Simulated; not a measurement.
# TiOF: from a guess to a relaxed structure

Aim: relax a trial structure of TiOF and see where it ends.

Computed with an electronic-structure code (DFT PBE, scalar-relativistic, plane waves, PAW, unless a step's input says otherwise).

## 1. The starting structure

The structure is hexagonal, space group P-6m2 (No. 187). The conventional cell has a = 3.552 Å, b = 3.552 Å, c = 3.915 Å, α = 90.00°, β = 90.00°, γ = 120.00°. Ti (site symmetry -6m2) has 3 F at 2.05 Å and 6 O at 2.83 Å as nearest neighbours. Around O (site symmetry -6m2) lie 6 F at 2.83 Å and 6 Ti at 2.83 Å. Around F (site symmetry -6m2) lie 3 Ti at 2.05 Å.

Coordinates:

```
Ti O F
1.0
     3.55153    0.00000    0.00000
    -1.77576    3.07571    0.00000
     0.00000    0.00000    3.91522
Ti O F
1 1 1
Direct
  0.00000 0.00000 0.50000
  0.66667 0.33333 0.00000
  0.33333 0.66667 0.50000
```

The cell is invented: species swapped into a database cell of BaAlSn (P-6m2, No. 187), with O on the Ba sites, Ti on the Al sites and F on the Sn sites. Its size is a rough estimate.

## 2. Probe: one point on a coarse mesh

input.yaml reads:

```yaml
crystal:
  lattice:
    - [3.55152945, 0.0, 0.0]
    - [-1.77576472, 3.07571472, 0.0]
    - [0.0, 0.0, 3.91521961]
  atoms:
    - { symbol: Ti, position: [0.0, 0.0, 0.5], spin: 1.0 }
    - { symbol: O, position: [0.66666667, 0.33333333, 0.0] }
    - { symbol: F, position: [0.33333333, 0.66666667, 0.5] }
basis:
  ecutwfc: 420
kpoints:
  mp_grid: { grid: [6, 6, 4] }
hamiltonian:
  xc: pbe
scf:
  occupations: { method: gaussian, width: 0.1 }
  lower_state_search: "off"
output:
  forces: true
  stress: true
  eigenvalues: true
  populations: true
magnetization:
  spin_polarized: true
```

Started as:

```console
$ dft run input.yaml --threads 1 --pin off --max-ram 2560MiB --backend cpu --events-out ev --progress --plain --runs-dir out
```

What it wrote (excerpt; [...] marks lines left out):

```text
[...]
SCF converged after 18 iterations
Magnetization: 0.9921 μB (12.9961 up, 12.0039 down)
Absolute magnetization: 1.5870 μB (∫|ρ↑−ρ↓|, with the PAW one-centre terms)
Spin contamination: 0.0790 ħ² per cell (⟨S²⟩ above its minimum at these occupations)
Per-site moments (μB) at R_I (Å): [(0.886527024267112, 0.8458215488234291), (-0.27724740354486266, 1.1693985738916188), (-0.004218359057943356, 0.8458215488234291)]
Free energy (F): -3875.108142 eV
[...]
E sigma→0 (E₀):  -3875.102168 eV
Entropy (-TS):   -0.011948 eV (-3.983 meV/atom)
Fermi energy:    7.015305 eV
[...]
--- Forces (eV/Å), atoms counted from 1 ---
  atom   1  Ti    -0.00000000     0.00000000     0.00000000
  atom   2  O      0.00000000    -0.00000000     0.00000000
  atom   3  F      0.00000000     0.00000000     0.00000000
[...]
--- Stress (GPa, compression-positive) ---
      -13.831852      -0.000000       0.000000
        0.000000     -13.831852       0.000000
        0.000000       0.000000     -34.779865
  P = ⅓ Tr σ = -20.8145 GPa (-208.145 kbar)
--- Band table (eV; the first three rows and the last of 42) ---
  k-point 0 ↑: bands = ["-52.1509", "-28.3736", "-28.3736", "-28.2372", "-19.0354", "-9.1660", "-1.3993", "-1.3993", "0.1482", "5.4556", "5.9996", "5.9996", "6.4759", "6.8873", "6.8873", "8.6373", "8.6373"]
[...]
--- Löwdin populations: 3 sites ---
  site symbol       q [e]    m [muB]
     0     Ti     10.6907     1.2845
     1      O      6.8034    -0.3045
     2      F      7.3937    -0.0087
  spilling = 0.004487 (of n_electrons = 25.000000)
```

Wall time 7.2 s (1 thread of Arm Neoverse V2, shared host); peak memory 0.3 GiB.

By site:

```tsv
atom	moment in the atom's sphere (μB)	Löwdin electrons
Ti1	0.89	10.69
O2	-0.28	6.80
F3	0.00	7.39
```

From the probe: pressure -20.8 GPa, largest force 0.00 eV/Å, gap on this mesh none (metal). A guess like this is first relaxed loosely on the coarse mesh.

## 3. A loose first relaxation

input.yaml: that of step 2 with these lines changed.

```diff
@@ -25 +25,6 @@
   spin_polarized: true
+relax:
+  adjacent_minimum: "off"
+  f_tol: 0.04
+  max_steps: 70
+  cell: { stress_tol: 0.4 }
```

Started as:

```console
$ dft run input.yaml --threads 1 --pin off --max-ram 2560MiB --backend cpu --events-out ev --progress --plain --runs-dir out
```

What it wrote:

```text
Warning: RAYON_NUM_THREADS=1 ignored (pool sized by the plan → 1); use --threads N
Engine: dft, aarch64-unknown-linux-gnu
Pseudopotentials: kind: paw
Pseudopotential: Ti, paw, valence charge 12, recommended cutoff 420 eV (normal), Ti.paw
Pseudopotential: O, paw, valence charge 6, recommended cutoff 420 eV (normal), O.paw
Pseudopotential: F, paw, valence charge 7, recommended cutoff 420 eV (normal), F.paw
Functional definition: PBE
  parameter kappa = 0.804
  parameter beta = 0.06672455060314922
  exchange = pbe_x(kappa = kappa, mu = beta*pi^2/3)
  correlation = pbe_c(beta = beta)
Crystal: 3 atoms, lattice volume = 42.768 Å³
Basis set: ecut = 420 eV, 823 PW (Γ), exchange–correlation on 48×48×54 points (8 copies of the dense FFT grid, shifted against one another)
Bands: 17, of which v1, the nominal top of the filled ones, is band 13 counted from 1 (12 counted from 0)
Symmetry: 12 space group operations
Space group: P-6m2 (ITA 187), of the structure as read, at distance tolerance 3.5e-5 Å
Magnetic group: BNS 187.209 (UNI 1439), of the structure as read, at distance tolerance 3.5e-5 Å
k-points: 21 of 144 (time reversal used)
Non-local potential: Ti, projectors of the file, l = 0: 3, l = 1: 2, l = 2: 3, l = 3: 1
Non-local potential: O, projectors of the file, l = 0: 2, l = 1: 2, l = 2: 1
Non-local potential: F, projectors of the file, l = 0: 2, l = 1: 2, l = 2: 1
PAW form: soft (Blöchl's): semilocal exchange-correlation on the pseudo side does not see the compensation charge
PAW one-centre angular grid: Ti, 590 points (default); XC on 64 Gauss nodes
PAW one-centre angular grid: O, 110 points (default); XC on 64 Gauss nodes
PAW one-centre angular grid: F, 110 points (default); XC on 64 Gauss nodes
Initial density: superposition of atomic densities (chi_scale 0.1, normalization cell, long waves kept (reshape's long-wave potential 0.00 eV rms))
Starting moments: Σ|m| = 1 μB on 1 of 3 sites
Initial wavefunctions: pseudopotential atomic-orbital guess
Functional: x = pbe(κ = 0.804, μ = 0.2195149727645171), c = pbe(β = 0.06672455060314922)
SCF iter   1: F=—  HF=-3878.185812 eV  |F-HF|=—  |Δ(HF+E_count)|=         —  Δρ=1.37e-1 (↑1.37e-1 ↓1.09e-1)  dr2=2.64e1  dr2_m=1.42e-1  M=0.972 μB ∫|m|=1.595 μB  β_m=1.00  ethr=3.10e-3  ⟨swp⟩=4.6  Hψ=2821  notcnv=0
preconditioner: auto → none  [metal: Δε(μ)=0.004 eV  Ē_g=7.211 eV  σ=0.100 eV  W_gap=0.02  n_scr=8 (ndim 8)  ℏωp=23.4 eV  f_vac=0.000  D(μ)=2.39/eV (n_scr^D=20)  sad-step TF]
SCF iter   2: F=—  HF=-3875.376562 eV  |F-HF|=—  |Δ(HF+E_count)|=    2.81e0  Δρ=4.42e-2 (↑4.42e-2 ↓3.01e-2)  dr2=3.24e0  dr2_m=4.70e-2  M=0.998 μB ∫|m|=1.230 μB  β_m=0.30  ethr=3.10e-3  ⟨swp⟩=3.2  Hψ=1885  notcnv=0  defer=9
SCF iter   3: F=—  HF=-3875.450355 eV  |F-HF|=—  |Δ(HF+E_count)|=   7.38e-2  Δρ=7.09e-2 (↑7.09e-2 ↓4.18e-2)  dr2=6.45e0  dr2_m=9.65e-2  M=0.988 μB ∫|m|=1.839 μB  β_m=1.00  ethr=3.10e-3  ⟨swp⟩=2.1  Hψ=1541  notcnv=0  defer=17
SCF iter   4: F=—  HF=-3875.059998 eV  |F-HF|=—  |Δ(HF+E_count)|=   3.90e-1  Δρ=2.23e-2 (↑2.23e-2 ↓9.96e-3)  dr2=4.20e-1  dr2_m=4.41e-2  M=0.998 μB ∫|m|=1.492 μB  β_m=0.30  ethr=3.10e-3  ⟨swp⟩=2.4  Hψ=1401  notcnv=0  defer=16
SCF iter   5: F=—  HF=-3875.084143 eV  |F-HF|=—  |Δ(HF+E_count)|=   2.41e-2  Δρ=7.86e-3 (↑5.73e-3 ↓7.86e-3)  dr2=3.40e-2  dr2_m=5.87e-3  M=0.990 μB ∫|m|=1.598 μB  β_m=1.00  ethr=1.68e-3  ⟨swp⟩=2.0  Hψ=1182  notcnv=0  defer=17
SCF iter   6: F=—  HF=-3875.102694 eV  |F-HF|=—  |Δ(HF+E_count)|=   1.86e-2  Δρ=2.61e-3 (↑2.61e-3 ↓1.15e-3)  dr2=3.46e-3  dr2_m=7.02e-4  M=0.992 μB ∫|m|=1.557 μB  β_m=0.30  ethr=1.36e-4  ⟨swp⟩=2.1  Hψ=1123  notcnv=0  defer=17
SCF iter   7: F=—  HF=-3875.105438 eV  |F-HF|=—  |Δ(HF+E_count)|=   2.74e-3  Δρ=8.88e-4 (↑8.88e-4 ↓7.41e-4)  dr2=2.43e-4  dr2_m=1.56e-4  M=0.992 μB ∫|m|=1.569 μB  β_m=1.00  ethr=1.38e-5  ⟨swp⟩=2.2  Hψ=881  notcnv=0  defer=17
SCF iter   8: F=—  HF=-3875.106511 eV  |F-HF|=—  |Δ(HF+E_count)|=   1.07e-3  Δρ=6.19e-4 (↑6.19e-4 ↓1.77e-4)  dr2=7.13e-5  dr2_m=2.83e-5  M=0.992 μB ∫|m|=1.567 μB  β_m=0.30  ethr=9.70e-7  ⟨swp⟩=2.1  Hψ=1097  notcnv=0  defer=17
SCF iter   9: F=—  HF=-3875.107001 eV  |F-HF|=—  |Δ(HF+E_count)|=   4.90e-4  Δρ=3.67e-4 (↑3.67e-4 ↓2.79e-4)  dr2=2.45e-5  dr2_m=3.50e-5  M=0.992 μB ∫|m|=1.568 μB  β_m=0.30  ethr=2.85e-7  ⟨swp⟩=2.5  Hψ=1173  notcnv=0  defer=17
Mixer restart at iter 9: flushing history
spin-set hold released at iteration 9 (site moments contracting): the magnetisation degrees of freedom join the quasi-Newton model from the next iteration; the mixer history was flushed
SCF iter  10: F=—  HF=-3875.107301 eV  |F-HF|=—  |Δ(HF+E_count)|=   3.00e-4  Δρ=5.58e-4 (↑5.58e-4 ↓1.81e-4)  dr2=7.20e-5  dr2_m=4.81e-5  M=0.992 μB ∫|m|=1.572 μB  β_m=0.65  ethr=9.79e-8  ⟨swp⟩=2.1  Hψ=1046  notcnv=0  defer=17
SCF iter  11: F=—  HF=-3875.107762 eV  |F-HF|=—  |Δ(HF+E_count)|=   4.61e-4  Δρ=9.21e-4 (↑9.21e-4 ↓6.90e-4)  dr2=1.27e-3  dr2_m=3.85e-5  M=0.992 μB ∫|m|=1.567 μB  β_m=0.20  ethr=9.79e-8  ⟨swp⟩=2.3  Hψ=1237  notcnv=0  defer=17  recentre
SCF iter  12: F=—  HF=-3875.107576 eV  |F-HF|=—  |Δ(HF+E_count)|=   1.86e-4  Δρ=5.19e-4 (↑5.19e-4 ↓1.98e-4)  dr2=4.78e-5  dr2_m=4.28e-5  M=0.992 μB ∫|m|=1.574 μB  β_m=0.36  ethr=9.79e-8  ⟨swp⟩=2.3  Hψ=1245  notcnv=0  defer=17
SCF iter  13: F=—  HF=-3875.107894 eV  |F-HF|=—  |Δ(HF+E_count)|=   3.18e-4  Δρ=4.60e-4 (↑4.60e-4 ↓1.34e-4)  dr2=2.67e-5  dr2_m=2.71e-5  M=0.992 μB ∫|m|=1.580 μB  β_m=0.46  ethr=9.79e-8  ⟨swp⟩=2.0  Hψ=1243  notcnv=0  defer=17
SCF iter  14: F=—  HF=-3875.108137 eV  |F-HF|=—  |Δ(HF+E_count)|=   2.43e-4  Δρ=8.98e-5 (↑8.98e-5 ↓2.85e-5)  dr2=7.14e-7  dr2_m=1.20e-6  M=0.992 μB ∫|m|=1.586 μB  β_m=0.51  ethr=9.79e-8  ⟨swp⟩=2.0  Hψ=1266  notcnv=0  defer=17
SCF iter  15: F=—  HF=-3875.108141 eV  |F-HF|=—  |Δ(HF+E_count)|=   4.10e-6  Δρ=4.32e-5 (↑4.32e-5 ↓3.42e-5)  dr2=1.02e-7  dr2_m=5.45e-7  M=0.992 μB ∫|m|=1.587 μB  β_m=0.76  ethr=2.86e-9  ⟨swp⟩=2.0  Hψ=1254  notcnv=0  defer=17
SCF iter  16: F=—  HF=-3875.108142 eV  |F-HF|=—  |Δ(HF+E_count)|=   8.27e-7  Δρ=2.42e-5 (↑2.42e-5 ↓4.08e-6)  dr2=2.23e-7  dr2_m=7.23e-8  M=0.992 μB ∫|m|=1.586 μB  β_m=0.88  ethr=4.00e-10  ⟨swp⟩=6.5  Hψ=3116  notcnv=0
iter 17 did not close the SCF: its close was put off for a magnetic moment that had not settled (scf_convergence_deferred on its scf_iter line)
SCF iter  17: F=-3875.108142 eV  HF=-3875.108142 eV  |F-HF|=7.71e-8  |Δ(HF+E_count)|=   6.85e-8  Δρ=1.36e-5 (↑1.36e-5 ↓3.88e-6)  dr2=8.95e-8  dr2_m=2.45e-8  M=0.992 μB ∫|m|=1.586 μB  β_m=0.88  ethr=4.00e-10  ⟨swp⟩=2.1  Hψ=2579  notcnv=0
SCF iter  18: F=-3875.108142 eV  HF=-3875.108142 eV  |F-HF|=1.96e-9  |Δ(HF+E_count)|=   4.54e-9  Δρ=2.38e-6 (↑2.38e-6 ↓1.11e-6)  dr2=2.55e-9  dr2_m=5.01e-10  M=0.992 μB ∫|m|=1.586 μB  ethr=3.58e-10  ⟨swp⟩=2.0  Hψ=2458  notcnv=0
SCF 1 converged in 18 iterations: F = -3875.108142 eV  dr2 = 2.55e-9
relax step   1: F+E_penalty+E_count = -3875.10814201 eV  Δ(F+E_penalty+E_count) = +0.000e0 eV  max|allowed force component| = 1.696e-17 eV/Å  Δτ_max = 0.0000 Å  P = -20.815 GPa  Ω = 42.768 Å³  (18 SCF iters, dr2 threshold 1.00e-7 eV, accepted)
[... from here on, the SCF cycles and remarks between the steps are left out ...]
relax step   2: F+E_penalty+E_count = -3875.64316248 eV  Δ(F+E_penalty+E_count) = -5.350e-1 eV  max|allowed force component| = 2.467e-17 eV/Å  Δτ_max = 0.0000 Å  P = -19.076 GPa  Ω = 39.684 Å³  energy of the carried Pulay correction = +1.156e-2 eV  (10 SCF iters, dr2 threshold 3.00e-7 eV, accepted)
relax step   3: F+E_penalty+E_count = -3876.12114301 eV  Δ(F+E_penalty+E_count) = -4.780e-1 eV  max|allowed force component| = 2.930e-17 eV/Å  Δτ_max = 0.0000 Å  P = -15.572 GPa  Ω = 36.634 Å³  energy of the carried Pulay correction = +2.384e-2 eV  (10 SCF iters, dr2 threshold 3.00e-7 eV, accepted)
relax step   4: F+E_penalty+E_count = -3876.49843960 eV  Δ(F+E_penalty+E_count) = -3.773e-1 eV  max|allowed force component| = 6.399e-17 eV/Å  Δτ_max = 0.0000 Å  P = -11.337 GPa  Ω = 34.014 Å³  energy of the carried Pulay correction = +3.521e-2 eV  (10 SCF iters, dr2 threshold 3.00e-7 eV, accepted)
relax step   5: F+E_penalty+E_count = -3876.78133125 eV  Δ(F+E_penalty+E_count) = -2.829e-1 eV  max|allowed force component| = 3.238e-17 eV/Å  Δτ_max = 0.0000 Å  P = -6.722 GPa  Ω = 31.836 Å³  energy of the carried Pulay correction = +4.532e-2 eV  (11 SCF iters, dr2 threshold 3.00e-7 eV, accepted)
relax step   6: F+E_penalty+E_count = -3876.97936663 eV  Δ(F+E_penalty+E_count) = -1.980e-1 eV  max|allowed force component| = 7.286e-17 eV/Å  Δτ_max = 0.0000 Å  P = -3.528 GPa  Ω = 30.094 Å³  energy of the carried Pulay correction = +5.391e-2 eV  (16 SCF iters, dr2 threshold 3.00e-7 eV, accepted)
relax step   7: F+E_penalty+E_count = -3877.03986218 eV  Δ(F+E_penalty+E_count) = -6.050e-2 eV  max|allowed force component| = 2.467e-17 eV/Å  Δτ_max = 0.0000 Å  P = +1.804 GPa  Ω = 28.447 Å³  energy of the carried Pulay correction = +6.241e-2 eV  (10 SCF iters, dr2 threshold 3.00e-7 eV, accepted)
relax step   8: F+E_penalty+E_count = -3877.04387711 eV  Δ(F+E_penalty+E_count) = -4.015e-3 eV  max|allowed force component| = 7.401e-17 eV/Å  Δτ_max = 0.0000 Å  P = -0.332 GPa  Ω = 28.978 Å³  energy of the carried Pulay correction = +5.964e-2 eV  (10 SCF iters, dr2 threshold 3.00e-7 eV, accepted)
relax step   9: F+E_penalty+E_count = -3877.04488223 eV  Δ(F+E_penalty+E_count) = -1.005e-3 eV  max|allowed force component| = 4.009e-17 eV/Å  Δτ_max = 0.0000 Å  P = -0.051 GPa  Ω = 28.884 Å³  energy of the carried Pulay correction = +6.013e-2 eV  (8 SCF iters, dr2 threshold 3.00e-7 eV, accepted)
relax step  10: F+E_penalty+E_count = -3877.03371222 eV  Δ(F+E_penalty+E_count) = +1.117e-2 eV  max|allowed force component| = 2.159e-17 eV/Å  Δτ_max = 0.0000 Å  P = -0.818 GPa  Ω = 28.884 Å³  stress off target by 8.45e-1 GPa  SCF on the basis re-selected at this cell (its energy is not comparable with the rows above)  (7 SCF iters)
relax step  11: F+E_penalty+E_count = -3877.03473691 eV  Δ(F+E_penalty+E_count) = -1.025e-3 eV  max|allowed force component| = 7.710e-17 eV/Å  Δτ_max = 0.0000 Å  P = -0.006 GPa  Ω = 28.754 Å³  energy of the carried Pulay correction = +6.904e-4 eV  (8 SCF iters, dr2 threshold 3.00e-7 eV, accepted)
relax step  12: F+E_penalty+E_count = -3877.03408060 eV  Δ(F+E_penalty+E_count) = +6.563e-4 eV  max|allowed force component| = 1.049e-16 eV/Å  Δτ_max = 0.0000 Å  P = -0.047 GPa  Ω = 28.754 Å³  stress off target by 6.46e-2 GPa  SCF on the basis re-selected at this cell (its energy is not comparable with the rows above)  (5 SCF iters)
basis re-selected at this cell: Δ(F+E_penalty+E_count) = +6.563e-4 eV, ΔP = -0.040 GPa vs the last step (what re-selecting the basis moved, of the pressure what is left beyond the Pulay correction that the steps carried, after the strain that the cell walked since its last selection, with what the two solves' SCF thresholds leave and, on support functions, any second-order correction that the steps lacked; it is no measure of the basis error at this ecutwfc). This SCF's stress stands 6.46e-2 GPa from its target on what of the cell is left free (relax.cell.stress_tol is 4.00e-1 GPa) and its largest allowed force component is 1.05e-16 eV/Å (relax.f_tol is 4.00e-2 eV/Å): within both
SCF converged after 5 iterations
Magnetization: 0.4887 μB (12.7444 up, 12.2556 down)
Absolute magnetization: 0.5230 μB (∫|ρ↑−ρ↓|, with the PAW one-centre terms)
Spin contamination: 0.0024 ħ² per cell (⟨S²⟩ above its minimum at these occupations)
Per-site moments (μB) at R_I (Å): [(0.33965446489753365, 0.8191861529045606), (-0.010804768829448166, 1.0030237265317359), (-0.0015322824966100504, 0.8191861529045606)]
Free energy (F): -3877.034081 eV
Harris-Foulkes:  -3877.034081 eV  (|F-HF|=2.02e-10)
Internal energy: -3877.025962 eV  (E = F + TS)
E sigma→0 (E₀):  -3877.030021 eV
Entropy (-TS):   -0.008118 eV (-2.706 meV/atom)
Fermi energy:    13.238837 eV
--- Per-component energies (eV) ---
  E_band       = -163.238386
  E_kinetic    = 652.230444
  E_local      = -1446.297981  (includes V_loc(G=0)·N_el)
  E_nonlocal   = 128.563741
  E_hartree    = 545.537797
  E_xc         = -251.111137
  E_vxc        = -318.572804  (∫ρ·V_xc dr)
  E_paw        = -1404.763075  (= ΣΔE_a)
  E_vpaw       = -270.241604  (= ΣTr[D̂ρ^β])
  E_aug_tail   = 0.004596  (compensation charges beyond the density's cutoff)
  E_ewald      = -2101.190347
  E_smearing   = -0.008118  (= −TS)
  E_closure    = -0.000000  (closes the sum)
  Σ components = -3877.034081   (vs F -3877.034081, Δ=0.00e0)
--- Forces (eV/Å), atoms counted from 1 ---
  atom   1  Ti     0.00000000     0.00000000    -0.00000000
  atom   2  O     -0.00000000     0.00000000    -0.00000000
  atom   3  F      0.00000000    -0.00000000     0.00000000
  max |Σ_I F_I| component: 1.30e-16 eV/Å
--- Stress (GPa, compression-positive) ---
       -0.064601      -0.000000       0.000000
       -0.000000      -0.064601      -0.000000
        0.000000      -0.000000      -0.011291
  P = ⅓ Tr σ = -0.0468 GPa (-0.468 kbar)
--- Band table (eV; the first three rows and the last of 42) ---
  k-point 0 ↑: bands = ["-45.8792", "-22.1599", "-22.1599", "-21.6210", "-13.6416", "-5.3135", "3.7764", "3.7764", "6.3117", "9.9100", "9.9100", "10.6695", "11.1066", "13.9601", "13.9601", "15.5697", "15.5697"]
  k-point 1 ↑: bands = ["-45.8503", "-22.1360", "-22.1360", "-21.8635", "-13.4932", "-5.1864", "4.0132", "4.0132", "5.8045", "9.3012", "9.6003", "9.6003", "12.4761", "13.5815", "13.5815", "15.3480", "15.3480"]
  k-point 2 ↑: bands = ["-45.8211", "-22.1121", "-22.1121", "-22.0986", "-13.3407", "-5.0673", "4.2717", "4.2717", "5.5317", "7.7973", "9.2681", "9.2681", "13.3311", "13.3311", "14.8408", "15.0186", "15.0186"]
  k-point 20 ↓: bands = ["-45.3683", "-22.0234", "-21.8451", "-21.4670", "-12.8766", "-4.9535", "3.9401", "4.5333", "4.5622", "8.2934", "8.9864", "9.8433", "13.0920", "14.2323", "14.9814", "15.2395", "15.9940"]
--- Relaxed structure (10 steps of the walk, 10 accepted, 2 SCFs on fresh bases) ---
  F+E_penalty+E_count = -3877.03408060 eV   max|allowed force component| = 1.049e-16 eV/Å   (the final SCF, on the basis selected at the relaxed cell)
  cell:  # Å, volume = 28.7536 Å³
    - [3.4396897883335416, -2.7958458659016286e-9, 0.0]
    - [-1.7198448917454972, 2.9788587392326886, 0.0]
    - [0.0, 0.0, 2.806224299433964]
  atoms:
    - { symbol: Ti, position: [-1.961015404687957e-34, 6.5922116584212175e-34, 0.5] }
    - { symbol: O, position: [0.6666666666666665, 0.3333333333333333, 0.0] }
    - { symbol: F, position: [0.3333333333333333, 0.6666666666666666, 0.5] }
--- Löwdin populations: 3 sites ---
  site symbol       q [e]    m [muB]
     0     Ti     10.7979     0.4998
     1      O      6.7626    -0.0138
     2      F      7.3494    -0.0020
  spilling = 0.003608 (of n_electrons = 25.000000)
```

It took 56 s on 1 thread of Arm Neoverse V2, shared host; peak memory 0.32 GiB.

Step by step:

```csv
step,E - E(step 1) (eV/cell),largest force component (eV/Å),pressure (GPa),volume (Å³)
1,0.0000,0.0000,-20.81,42.77
2,-0.5350,0.0000,-19.08,39.68
3,-1.0130,0.0000,-15.57,36.63
4,-1.3903,0.0000,-11.34,34.01
5,-1.6732,0.0000,-6.72,31.84
6,-1.8712,0.0000,-3.53,30.09
7,-1.9317,0.0000,1.80,28.45
8,-1.9357,0.0000,-0.33,28.98
9,-1.9367,0.0000,-0.05,28.88
10,-1.9256,0.0000,-0.82,28.88
11,-1.9266,0.0000,-0.01,28.75
12,-1.9259,0.0000,-0.05,28.75
```

Step 1 is the start. Steps 10, 12 each repeat the geometry before them on a plane-wave basis chosen anew, so the energy can jump there without any move.

|  | before | after | change |
| --- | --- | --- | --- |
| a (Å) | 3.552 | 3.440 | -3.1 % |
| b (Å) | 3.552 | 3.440 | -3.1 % |
| c (Å) | 3.915 | 2.806 | -28.3 % |
| volume (Å³/atom) | 14.26 | 9.58 | -32.8 % |
| shortest distance (Å) | 2.050 | 1.986 | -3.1 % |
| space group (0.01 Å) | P-6m2 | P-6m2 | same |

Forces and stress were held to the start's 12 operations: a distortion of lower symmetry was not tested.

Per atom:

```tsv
atom	moment in the atom's sphere (μB)	Löwdin electrons
Ti1	0.34	10.80
O2	-0.01	6.76
F3	0.00	7.35
```

(Part 1 of 2 ends here.)
